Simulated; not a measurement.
# W: energies, forces and stress near the listed structure

How do energy, forces, pressure and gap of W change under random distortions, further strains and shifts, distortions that keep the symmetry? Each case is one self-consistent run.

Method: DFT PBEsol, scalar-relativistic, plane waves, PAW.

1 further run of the same task is left out (set aside as unsound or not needed).

## Step 1: The structure to begin with

Symmetry: Fm-3m, No. 225, cubic system. The conventional cell has a = 4.060 Å, b = 4.060 Å, c = 4.060 Å, α = 90.00°, β = 90.00°, γ = 90.00°. Around W (site symmetry m-3m) lie 12 W at 2.87 Å.

Coordinates:

```xyz
1
Lattice="0.0000 2.0300 2.0300 2.0300 0.0000 2.0300 2.0300 2.0300 0.0000" Properties=species:S:1:pos:R:3 pbc="T T T"
W     0.0000    0.0000    0.0000
```

The structure comes from the Crystallography Open Database.

## Step 2: A change within the space group

What differs from the listed cell: strain xx, yy, zz, yz, xz, xy = -1.9, -1.9, -1.9, +0.0, +0.0, +0.0 %.

Input file input.yaml:

```yaml
crystal:
  lattice:
    - [0.0, 1.9916533, 1.9916533]
    - [1.9916533, 0.0, 1.9916533]
    - [1.9916533, 1.9916533, 0.0]
  atoms:
    - { symbol: W, position: [0.0, 0.0, 0.0] }
basis:
  ecutwfc: 420
kpoints:
  mp_grid: { grid: [18, 18, 18] }
hamiltonian:
  xc: pbesol
scf:
  occupations: { method: gaussian, width: 0.1 }
output:
  forces: true
  stress: true
  eigenvalues: true
  populations: true
```

The run is started by

```bash
dft run input.yaml --threads 1 --pin off --max-ram 1331MiB --backend cpu --events-out ev --progress --plain --runs-dir out
```

Log (excerpt; [...] marks lines left out):

```text
Warning: RAYON_NUM_THREADS=1 ignored (pool sized by the plan → 1); use --threads N
[...]
Pseudopotentials: kind: paw
Pseudopotential: W, paw, valence charge 14, recommended cutoff 420 eV (normal), W.paw
Functional definition: PBEsol
[...]
Crystal: 1 atoms, lattice volume = 15.801 Å³
Basis set: ecut = 420 eV, 331 PW (Γ), exchange–correlation on 40×40×40 points (8 copies of the dense FFT grid, shifted against one another)
Bands: 11, of which v1, the nominal top of the filled ones, is band 7 counted from 1 (6 counted from 0)
Symmetry: 48 space group operations
Space group: Fm-3m (ITA 225), of the structure as read, at distance tolerance 2.5e-5 Å
k-points: 195 of 5832
[...]
SCF iter   1: F=—  HF=-10256.072683 eV  |F-HF|=—  |Δ(HF+E_count)|=         —  Δρ=3.48e-3  dr2=1.28e-3  ethr=1.77e-3  ⟨swp⟩=5.0  Hψ=11475  notcnv=0
[...]
SCF iter   6: F=-10256.072111 eV  HF=-10256.072111 eV  |F-HF|=1.09e-11  |Δ(HF+E_count)|=  6.69e-10  Δρ=4.73e-7  dr2=1.76e-11  ethr=1.34e-11  ⟨swp⟩=2.1  Hψ=6513  notcnv=0
[...]
SCF converged after 6 iterations
Free energy (F): -10256.072111 eV
[...]
E sigma→0 (E₀):  -10256.069044 eV
Entropy (-TS):   -0.006134 eV (-6.134 meV/atom)
Fermi energy:    22.040002 eV
[...]
--- Forces (eV/Å), atoms counted from 1 ---
  atom   1  W     -0.00000000    -0.00000000    -0.00000000
[...]
--- Stress (GPa, compression-positive) ---
        3.374627       0.000000      -0.000000
        0.000000       3.374627      -0.000000
        0.000000       0.000000       3.374627
  P = ⅓ Tr σ = 3.3746 GPa (33.746 kbar)
--- Band table (eV; the first three rows and the last of 195) ---
  k-point 0: bands = ["-51.4357", "-15.0426", "-15.0426", "-15.0426", "12.8653", "21.4376", "21.4376", "21.4376", "24.7311", "24.7311", "34.9183"]
[...]
--- Löwdin populations: 1 site ---
  site symbol       q [e]
     0      W     13.8815
  spilling = 0.008468 (of n_electrons = 14.000000)
```

Run time: 6.5 s. Hardware: 1 thread of an x86-64 CPU, shared host; peak memory 0.33 GiB.

Site by site:

```
atom  Löwdin electrons
  W1             13.88
```

## Step 3: Changed: dr2_threshold 1.0e-09, accuracy low, ecutwfc left out

input.yaml, as its differences from that of step 2:

```diff
@@ -7,4 +7,2 @@
     - { symbol: W, position: [0.0, 0.0, 0.0] }
-basis:
-  ecutwfc: 420
 kpoints:
@@ -15,6 +13,7 @@
   occupations: { method: gaussian, width: 0.1 }
+  convergence: { dr2_threshold: 1.0e-09 }
 output:
   forces: true
+  eigenvalues: true
   stress: true
-  eigenvalues: true
-  populations: true
+accuracy: low
```

The run is started by

```bash
dft run input.yaml --threads 1 --pin off --max-ram 1331MiB --backend cpu --events-out ev --progress --plain --runs-dir out
```

Log (excerpt; [...] marks lines left out):

```text
Warning: output.stress: scf.convergence.dr2_threshold = 1e-9 eV is looser than the 1e-10 eV advised for a printed stress (1e-10 eV for each atom of the cell: 1). What an SCF threshold leaves in a stress goes as its square root, and in the free energy as the threshold itself, and one [...]
Warning: RAYON_NUM_THREADS=1 ignored (pool sized by the plan → 1); use --threads N
[...]
[... 3 set-up lines as earlier in the session ...]
[...]
Crystal: 1 atoms, lattice volume = 15.801 Å³
Basis set: ecut = 420 eV, 331 PW (Γ), exchange–correlation on 40×40×40 points (8 copies of the dense FFT grid, shifted against one another)
Bands: 11, of which v1, the nominal top of the filled ones, is band 7 counted from 1 (6 counted from 0)
[... 2 set-up lines as earlier in the session ...]
k-points: 195 of 5832
[...]
SCF iter   1: F=—  HF=-10256.072683 eV  |F-HF|=—  |Δ(HF+E_count)|=         —  Δρ=3.48e-3  dr2=1.28e-3  ethr=1.77e-3  ⟨swp⟩=5.0  Hψ=11475  notcnv=0
[...]
SCF iter   6: F=-10256.072111 eV  HF=-10256.072111 eV  |F-HF|=5.46e-12  |Δ(HF+E_count)|=  6.58e-10  Δρ=4.72e-7  dr2=1.73e-11  ethr=7.14e-12  ⟨swp⟩=4.7  Hψ=7239  notcnv=0
[...]
SCF converged after 6 iterations
Free energy (F): -10256.072111 eV
[...]
E sigma→0 (E₀):  -10256.069044 eV
Entropy (-TS):   -0.006134 eV (-6.134 meV/atom)
Fermi energy:    22.040002 eV
[...]
--- Forces (eV/Å), atoms counted from 1 ---
  atom   1  W      0.00000000     0.00000000    -0.00000000
[...]
--- Stress (GPa, compression-positive) ---
        3.374634      -0.000000      -0.000000
        0.000000       3.374634      -0.000000
       -0.000000       0.000000       3.374634
  P = ⅓ Tr σ = 3.3746 GPa (33.746 kbar)
--- Band table (eV; the first three rows and the last of 195) ---
  k-point 0: bands = ["-51.4357", "-15.0426", "-15.0426", "-15.0426", "12.8653", "21.4376", "21.4376", "21.4376", "24.7311", "24.7311", "34.9183"]
[...]
```

Wall time 4.8 s (1 thread of an x86-64 CPU, shared host); peak memory 0.32 GiB.

| run | ending | energy change | pressure (GPa) | gap (eV) | force (eV/Å) | cycles | time |
| --- | --- | --- | --- | --- | --- | --- | --- |
| step 2 | converged | 0 | 3.4 | 0.00 | 0.00 | 6 | 6.5 s |
| variant | converged | 0.0 meV/atom | 3.4 | 0.00 | 0.00 | 6 | 4.8 s |

Energy and cycle count are those of the reference, so the change (convergence setting) left the result and the number of cycles as they were.

## Step 4: A random distortion, cell strained

What differs from the listed cell: strain xx, yy, zz, yz, xz, xy = -1.3, -1.0, -0.4, -0.1, +0.0, +0.0 %.

Input file input.yaml:

```yaml
crystal:
  lattice:
    - [-0.0014819, 2.0074467, 2.0193425]
    - [2.0032649, -0.0039585, 2.0218191]
    - [2.0029198, 2.0095782, -0.0036134]
  atoms:
    - { symbol: W, position: [0.0, 0.0, 0.0] }
basis:
  ecutwfc: 420
kpoints:
  mp_grid: { grid: [16, 16, 16] }
hamiltonian:
  xc: pbesol
scf:
  occupations: { method: gaussian, width: 0.1 }
output:
  forces: true
  stress: true
  eigenvalues: true
  populations: true
```

The run is started by

```bash
dft run input.yaml --threads 1 --pin off --max-ram 1331MiB --backend cpu --events-out ev --progress --plain --runs-dir out
```

Log (excerpt; [...] marks lines left out):

```text
Warning: RAYON_NUM_THREADS=1 ignored (pool sized by the plan → 1); use --threads N
[...]
[... 3 set-up lines as earlier in the session ...]
[...]
Crystal: 1 atoms, lattice volume = 16.295 Å³
Basis set: ecut = 420 eV, 331 PW (Γ), exchange–correlation on 40×40×40 points (8 copies of the dense FFT grid, shifted against one another)
Bands: 11, of which v1, the nominal top of the filled ones, is band 7 counted from 1 (6 counted from 0)
Symmetry: 2 space group operations
Space group: P-1 (ITA 2), of the structure as read, at distance tolerance 2.5e-5 Å
k-points: 2052 of 4096
[...]
SCF iter   1: F=—  HF=-10256.067680 eV  |F-HF|=—  |Δ(HF+E_count)|=         —  Δρ=3.32e-3  dr2=1.11e-3  ethr=1.77e-3  ⟨swp⟩=5.0  Hψ=120024  notcnv=0
[...]
SCF iter   6: F=-10256.067206 eV  HF=-10256.067206 eV  |F-HF|=0.00e0  |Δ(HF+E_count)|=  2.02e-10  Δρ=6.67e-7  dr2=2.68e-11  ethr=7.72e-12  ⟨swp⟩=1.5  Hψ=61297  notcnv=0
[...]
SCF converged after 6 iterations
Free energy (F): -10256.067206 eV
[...]
E sigma→0 (E₀):  -10256.064059 eV
Entropy (-TS):   -0.006294 eV (-6.294 meV/atom)
Fermi energy:    21.291750 eV
[...]
--- Forces (eV/Å), atoms counted from 1 ---
  atom   1  W      0.00000000     0.00000000     0.00000000
[...]
--- Stress (GPa, compression-positive) ---
       -7.269007      -0.130824      -0.073659
       -0.130824      -6.128275      -0.365232
       -0.073659      -0.365232      -4.118955
  P = ⅓ Tr σ = -5.8387 GPa (-58.387 kbar)
--- Band table (eV; the first three rows and the last of 2052) ---
  k-point 0: bands = ["-52.2570", "-15.9149", "-15.9055", "-15.9027", "12.2576", "20.6383", "20.7317", "20.7705", "23.7829", "23.9437", "34.1143"]
[...]
--- Löwdin populations: 1 site ---
  site symbol       q [e]
     0      W     13.8720
  spilling = 0.009140 (of n_electrons = 14.000000)
```

It took 62 s on 1 thread of an x86-64 CPU, shared host; peak memory 0.65 GiB.

By site:

```csv
atom,Löwdin electrons
W1,13.87
```

## Step 5: A change within the space group

What differs from the listed cell: strain xx, yy, zz, yz, xz, xy = +4.9, +4.9, +4.9, +0.0, +0.0, +0.0 %.

Input file input.yaml:

```yaml
crystal:
  lattice:
    - [0.0, 2.1298151, 2.1298151]
    - [2.1298151, 0.0, 2.1298151]
    - [2.1298151, 2.1298151, 0.0]
  atoms:
    - { symbol: W, position: [0.0, 0.0, 0.0] }
basis:
  ecutwfc: 420
kpoints:
  mp_grid: { grid: [18, 18, 18] }
hamiltonian:
  xc: pbesol
scf:
  occupations: { method: gaussian, width: 0.1 }
output:
  forces: true
  stress: true
  eigenvalues: true
```

The run is started by

```bash
dft run input.yaml --threads 1 --pin off --max-ram 1331MiB --backend cpu --events-out ev --progress --plain --runs-dir out
```

Log (excerpt; [...] marks lines left out):

```text
Warning: RAYON_NUM_THREADS=1 ignored (pool sized by the plan → 1); use --threads N
[...]
[... 3 set-up lines as earlier in the session ...]
[...]
Crystal: 1 atoms, lattice volume = 19.322 Å³
Basis set: ecut = 420 eV, 339 PW (Γ), exchange–correlation on 48×48×48 points (8 copies of the dense FFT grid, shifted against one another)
Bands: 11, of which v1, the nominal top of the filled ones, is band 7 counted from 1 (6 counted from 0)
[... 1 set-up line as earlier in the session ...]
Space group: Fm-3m (ITA 225), of the structure as read, at distance tolerance 2.7e-5 Å
k-points: 195 of 5832
[...]
SCF iter   1: F=—  HF=-10255.597298 eV  |F-HF|=—  |Δ(HF+E_count)|=         —  Δρ=3.46e-3  dr2=1.25e-3  ethr=1.77e-3  ⟨swp⟩=5.0  Hψ=11582  notcnv=0
[...]
SCF iter   6: F=-10255.597093 eV  HF=-10255.597093 eV  |F-HF|=1.78e-10  |Δ(HF+E_count)|=   5.41e-9  Δρ=1.94e-6  dr2=2.72e-10  ethr=3.75e-11  ⟨swp⟩=2.2  Hψ=6398  notcnv=0
[...]
SCF converged after 6 iterations
Free energy (F): -10255.597093 eV
[...]
E sigma→0 (E₀):  -10255.592933 eV
Entropy (-TS):   -0.008320 eV (-8.320 meV/atom)
Fermi energy:    17.424879 eV
[...]
--- Forces (eV/Å), atoms counted from 1 ---
  atom   1  W     -0.00000000    -0.00000000     0.00000000
[...]
--- Stress (GPa, compression-positive) ---
      -38.771924      -0.000000       0.000000
       -0.000000     -38.771924       0.000000
        0.000000      -0.000000     -38.771924
  P = ⅓ Tr σ = -38.7719 GPa (-387.719 kbar)
--- Band table (eV; the first three rows and the last of 195) ---
  k-point 0: bands = ["-56.4866", "-20.3026", "-20.3026", "-20.3026", "9.2779", "17.0009", "17.0009", "17.0009", "19.4529", "19.4529", "29.9678"]
[...]
```

It took 7.6 s on 1 thread of an x86-64 CPU, shared host; peak memory 0.33 GiB.

(Part 1 of 2 ends here.)
